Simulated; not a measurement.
**InSb: single points about a listed cell**

Aim: see how energy, forces, stress and gap of InSb answer to swapped elements, other functionals. Nothing is relaxed unless a step says so.

Method: DFT PBEsol, scalar-relativistic, plane waves, PAW.

## (1) The system as given

The structure is cubic, space group Fm-3m (No. 225). Conventional cell: a = 6.147 Å, b = 6.147 Å, c = 6.147 Å, α = 90.00°, β = 90.00°, γ = 90.00°. In (site symmetry m-3m) is surrounded by 6 Sb at 3.07 Å. Sb (site symmetry m-3m) has 6 In at 3.07 Å as nearest neighbours.

As a file:

```cif
data_structure
_symmetry_space_group_name_H-M 'P 1'
_symmetry_Int_Tables_number 1
_cell_length_a 4.3466
_cell_length_b 4.3466
_cell_length_c 4.3466
_cell_angle_alpha 60.000
_cell_angle_beta 60.000
_cell_angle_gamma 60.000
_cell_volume 58.07
loop_
_atom_site_label
_atom_site_type_symbol
_atom_site_fract_x
_atom_site_fract_y
_atom_site_fract_z
_atom_site_occupancy
In1 In 0.00000 0.00000 0.00000 1
Sb1 Sb 0.50000 0.50000 0.50000 1
```

The structure comes from the Materials Project (structure only).

## (2) Substitution of an element, cell strained: Sb → As, first probe

What differs from the listed cell: As takes all sites of Sb, and lengths are scaled by 0.957 as a first guess of the size; strain xx, yy, zz, yz, xz, xy = +1.2, +1.2, +1.2, +0.0, +0.0, +0.0 %.

Input file input.yaml:

```yaml
crystal:
  lattice:
    - [0.0, 2.9772726671, 2.9772726671]
    - [2.9772726671, 0.0, 2.9772726671]
    - [2.9772726671, 2.9772726671, 0.0]
  atoms:
    - { symbol: In, position: [0.0, 0.0, 0.0] }
    - { symbol: As, position: [0.5, 0.5, 0.5] }
basis:
  ecutwfc: 420
kpoints:
  mp_grid: { grid: [6, 6, 6] }
hamiltonian:
  xc: pbesol
scf:
  occupations: { method: gaussian, width: 0.1 }
output:
  forces: true
  stress: true
  eigenvalues: true
```

Started as:

```sh
$ dft run input.yaml --threads 1 --pin off --max-ram 1331MiB --backend cpu --events-out ev --progress --plain --runs-dir out
```

What it wrote, cut to the lines that bear on the results:

```text
Warning: RAYON_NUM_THREADS=1 ignored (pool sized by the plan → 1); use --threads N
[...]
Pseudopotentials: kind: paw
Pseudopotential: In, paw, valence charge 13, recommended cutoff 420 eV (normal), In.paw
Pseudopotential: As, paw, valence charge 15, recommended cutoff 420 eV (normal), As.paw
Functional definition: PBEsol
[...]
Crystal: 2 atoms, lattice volume = 52.782 Å³
Basis set: ecut = 420 eV, 1037 PW (Γ), exchange–correlation on 60×60×60 points (8 copies of the dense FFT grid, shifted against one another)
Bands: 18, of which v1, the nominal top of the filled ones, is band 14 counted from 1 (13 counted from 0)
Symmetry: 48 space group operations
Space group: Fm-3m (ITA 225), of the structure as read, at distance tolerance 3.8e-5 Å
k-points: 16 of 216
[...]
SCF iter   1: F=—  HF=-10338.372531 eV  |F-HF|=—  |Δ(HF+E_count)|=         —  Δρ=3.70e-3  dr2=1.14e-2  ethr=1.77e-3  ⟨swp⟩=5.6  Hψ=1309  notcnv=0
[...]
SCF iter   8: F=-10338.366961 eV  HF=-10338.366961 eV  |F-HF|=3.60e-9  |Δ(HF+E_count)|=   1.21e-7  Δρ=4.29e-6  dr2=8.01e-9  ethr=3.57e-10  ⟨swp⟩=4.8  Hψ=1111  notcnv=0
[...]
SCF converged after 8 iterations
Free energy (F): -10338.366961 eV
[...]
E sigma→0 (E₀):  -10338.361779 eV
Entropy (-TS):   -0.010364 eV (-5.182 meV/atom)
Fermi energy:    8.281729 eV
[...]
--- Forces (eV/Å), atoms counted from 1 ---
  atom   1  In    -0.00000000    -0.00000000    -0.00000000
  atom   2  As     0.00000000    -0.00000000    -0.00000000
[...]
--- Stress (GPa, compression-positive) ---
       -7.683356      -0.000000       0.000000
        0.000000      -7.683356      -0.000000
       -0.000000      -0.000000      -7.683356
  P = ⅓ Tr σ = -7.6834 GPa (-76.834 kbar)
--- Band table (eV; the first three rows and the last of 16) ---
  k-point 0: bands = ["-26.8893", "-26.8893", "-26.8854", "-26.8854", "-26.8854", "-5.9257", "-5.9257", "-5.9099", "-5.9099", "-5.9099", "-3.2473", "6.8607", "8.0896", "8.0896", "8.0896", "15.1463", "15.1463", "15.1463"]
[...]
```

It took 2.8 s on 1 thread of an x86-64 CPU, shared host; peak memory 0.33 GiB.

## (3) Substitution of an element, cell strained: Sb → As

Edit input.yaml of step 2 so:

```diff
@@ -11,3 +11,3 @@
 kpoints:
-  mp_grid: { grid: [6, 6, 6] }
+  mp_grid: { grid: [12, 12, 12] }
 hamiltonian:
```

Started as:

```sh
$ dft run input.yaml --threads 1 --pin off --max-ram 1331MiB --backend cpu --events-out ev --progress --plain --runs-dir out
```

What it wrote, cut to the lines that bear on the results:

```text
Warning: RAYON_NUM_THREADS=1 ignored (pool sized by the plan → 1); use --threads N
[...]
[... 4 set-up lines as earlier in the session ...]
[...]
Crystal: 2 atoms, lattice volume = 52.782 Å³
Basis set: ecut = 420 eV, 1037 PW (Γ), exchange–correlation on 60×60×60 points (8 copies of the dense FFT grid, shifted against one another)
Bands: 18, of which v1, the nominal top of the filled ones, is band 14 counted from 1 (13 counted from 0)
[... 2 set-up lines as earlier in the session ...]
k-points: 72 of 1728
[...]
SCF iter   1: F=—  HF=-10338.346270 eV  |F-HF|=—  |Δ(HF+E_count)|=         —  Δρ=4.58e-3  dr2=1.93e-2  ethr=1.77e-3  ⟨swp⟩=5.7  Hψ=6024  notcnv=0
[...]
SCF iter   8: F=-10338.338719 eV  HF=-10338.338719 eV  |F-HF|=7.09e-9  |Δ(HF+E_count)|=   2.36e-7  Δρ=5.55e-6  dr2=1.17e-8  ethr=3.57e-10  ⟨swp⟩=3.0  Hψ=5090  notcnv=0
[...]
SCF converged after 8 iterations
Free energy (F): -10338.338719 eV
[...]
E sigma→0 (E₀):  -10338.334703 eV
Entropy (-TS):   -0.008031 eV (-4.016 meV/atom)
Fermi energy:    8.159699 eV
[...]
--- Forces (eV/Å), atoms counted from 1 ---
  atom   1  In    -0.00000000     0.00000000    -0.00000000
  atom   2  As     0.00000000    -0.00000000     0.00000000
[...]
--- Stress (GPa, compression-positive) ---
       -7.606521       0.000000      -0.000000
       -0.000000      -7.606521      -0.000000
        0.000000       0.000000      -7.606521
  P = ⅓ Tr σ = -7.6065 GPa (-76.065 kbar)
--- Band table (eV; the first three rows and the last of 72) ---
  k-point 0: bands = ["-26.9227", "-26.9227", "-26.9187", "-26.9187", "-26.9187", "-5.9128", "-5.9128", "-5.8963", "-5.8963", "-5.8963", "-3.2607", "6.8554", "8.0763", "8.0763", "8.0763", "15.1476", "15.1476", "15.1476"]
[...]
```

Run time: 8.2 s. Hardware: 1 thread of an x86-64 CPU, shared host; peak memory 0.39 GiB.

## (4) Variant: dispersion d3bj

Edit input.yaml of step 3 so:

```diff
@@ -14,2 +14,3 @@
   xc: pbesol
+  dispersion: d3bj
 scf:
@@ -18,3 +19,3 @@
   forces: true
+  eigenvalues: true
   stress: true
-  eigenvalues: true
```

Started as:

```sh
$ dft run input.yaml --threads 1 --pin off --max-ram 1331MiB --backend cpu --events-out ev --progress --plain --runs-dir out
```

What it wrote, cut to the lines that bear on the results:

```text
Warning: RAYON_NUM_THREADS=1 ignored (pool sized by the plan → 1); use --threads N
[...]
[... 4 set-up lines as earlier in the session ...]
[...]
Crystal: 2 atoms, lattice volume = 52.782 Å³
Basis set: ecut = 420 eV, 1037 PW (Γ), exchange–correlation on 60×60×60 points (8 copies of the dense FFT grid, shifted against one another)
Bands: 18, of which v1, the nominal top of the filled ones, is band 14 counted from 1 (13 counted from 0)
[... 2 set-up lines as earlier in the session ...]
k-points: 72 of 1728
[...]
SCF iter   1: F=—  HF=-10338.999890 eV  |F-HF|=—  |Δ(HF+E_count)|=         —  Δρ=4.58e-3  dr2=1.93e-2  ethr=1.77e-3  ⟨swp⟩=5.7  Hψ=6024  notcnv=0
[...]
SCF iter   8: F=-10338.992339 eV  HF=-10338.992339 eV  |F-HF|=7.08e-9  |Δ(HF+E_count)|=   2.36e-7  Δρ=5.55e-6  dr2=1.17e-8  ethr=3.57e-10  ⟨swp⟩=3.0  Hψ=5090  notcnv=0
[...]
SCF converged after 8 iterations
Free energy (F): -10338.992339 eV
[...]
E sigma→0 (E₀):  -10338.988323 eV
Entropy (-TS):   -0.008031 eV (-4.016 meV/atom)
Fermi energy:    8.159699 eV
[...]
--- Forces (eV/Å), atoms counted from 1 ---
  atom   1  In    -0.00000000    -0.00000000    -0.00000000
  atom   2  As     0.00000000     0.00000000    -0.00000000
[...]
--- Stress (GPa, compression-positive) ---
       -9.631400      -0.000000      -0.000000
        0.000000      -9.631400      -0.000000
       -0.000000       0.000000      -9.631400
  P = ⅓ Tr σ = -9.6314 GPa (-96.314 kbar)
--- Band table (eV; the first three rows and the last of 72) ---
  k-point 0: bands = ["-26.9227", "-26.9227", "-26.9187", "-26.9187", "-26.9187", "-5.9128", "-5.9128", "-5.8963", "-5.8963", "-5.8963", "-3.2607", "6.8554", "8.0763", "8.0763", "8.0763", "15.1476", "15.1476", "15.1476"]
[...]
```

Wall time 7.9 s (1 thread of an x86-64 CPU, shared host); peak memory 0.39 GiB.

```csv
run,ending,energy change,pressure (GPa),gap (eV),force (eV/Å),cycles,time
step 3,converged,0,-7.6,0.00,0.00,8,8.2 s
variant,converged,-326.8 meV/atom (offset of the dispersion model),-9.6,0.00,0.00,8,7.9 s
```

Changing the dispersion term moves the energy by -326.8 meV/atom, and the pressure goes from -7.6 to -9.6 GPa. The dispersion term adds attraction between atoms and pulls the pressure down.

## (5) Another functional, on a distorted cell: r2SCAN

Against the listed cell: strain xx, yy, zz, yz, xz, xy = -3.5, -3.5, -3.5, +0.0, +0.0, +0.0 %.

Input file input.yaml:

```yaml
crystal:
  lattice:
    - [0.0, 2.966185926, 2.966185926]
    - [2.966185926, 0.0, 2.966185926]
    - [2.966185926, 2.966185926, 0.0]
  atoms:
    - { symbol: In, position: [0.0, 0.0, 0.0] }
    - { symbol: Sb, position: [0.5, 0.5, 0.5] }
basis:
  ecutwfc: 500
kpoints:
  mp_grid: { grid: [12, 12, 12] }
hamiltonian:
  xc: r2scan
scf:
  occupations: { method: gaussian, width: 0.1 }
output:
  forces: true
  stress: true
  eigenvalues: true
  populations: true
```

Started as:

```sh
$ dft run input.yaml --threads 1 --pin off --max-ram 1331MiB --backend cpu --events-out ev --progress --plain --runs-dir out
```

What it wrote, cut to the lines that bear on the results:

```text
Warning: RAYON_NUM_THREADS=1 ignored (pool sized by the plan → 1); use --threads N
[...]
[... 1 set-up line as earlier in the session ...]
Pseudopotential: In, paw, valence charge 13, recommended cutoff 500 eV (meta_gga), In.paw
Pseudopotential: Sb, paw, valence charge 15, recommended cutoff 500 eV (meta_gga), Sb.paw
Functional definition: r2SCAN
[...]
Crystal: 2 atoms, lattice volume = 52.195 Å³
Basis set: ecut = 500 eV, 1363 PW (Γ), exchange–correlation on 128×128×128 points (64 copies of the dense FFT grid, shifted against one another)
Bands: 18, of which v1, the nominal top of the filled ones, is band 14 counted from 1 (13 counted from 0)
[... 1 set-up line as earlier in the session ...]
Space group: Fm-3m (ITA 225), of the structure as read, at distance tolerance 3.7e-5 Å
k-points: 72 of 1728
[...]
SCF converged after 6 iterations
Free energy (F): -12110.984984 eV
[...]
E sigma→0 (E₀):  -12110.981220 eV
Entropy (-TS):   -0.007529 eV (-3.764 meV/atom)
Fermi energy:    10.719661 eV
[...]
--- Forces (eV/Å), atoms counted from 1 ---
  atom   1  In    -0.00000000     0.00000000     0.00000000
  atom   2  Sb     0.00000000    -0.00000000    -0.00000000
[...]
--- Stress (GPa, compression-positive) ---
        5.206048      -0.000000      -0.000000
       -0.000000       5.206048       0.000000
       -0.000000      -0.000000       5.206048
  P = ⅓ Tr σ = 5.2060 GPa (52.060 kbar)
--- Band table (eV; the first three rows and the last of 72) ---
  k-point 0: bands = ["-18.7095", "-18.7095", "-18.6868", "-18.6868", "-18.6868", "-4.4151", "-4.4151", "-4.3827", "-4.3827", "-4.3827", "-1.3729", "10.6076", "10.6076", "10.6076", "11.4973", "17.4160", "17.4160", "17.4160"]
[...]
--- Löwdin populations: 2 sites ---
  site symbol       q [e]
     0     In     13.0504
     1     Sb     14.9029
  spilling = 0.001666 (of n_electrons = 28.000000)
```

Run time: 19 s. Hardware: 1 thread of an x86-64 CPU, shared host; peak memory 0.53 GiB.

Site by site:

```csv
atom,Löwdin electrons
In1,13.05
Sb2,14.90
```

## (6) All points side by side

| step | case | energy (meV/atom) | pressure (GPa) | largest force (eV/Å) | gap on the mesh (eV) |
| --- | --- | --- | --- | --- | --- |
| 3 | substitution of an element, cell strained: Sb → As | n/a | -7.6 | 0.00 | 0.00 |
| 5 | another functional, on a distorted cell: r2SCAN | n/a | 5.2 | 0.00 | 0.00 |

Other atoms or functionals have another zero of energy (n/a). A gap of 0.00 means none on the mesh at this level.

The runs treat Sb without spin-orbit coupling.
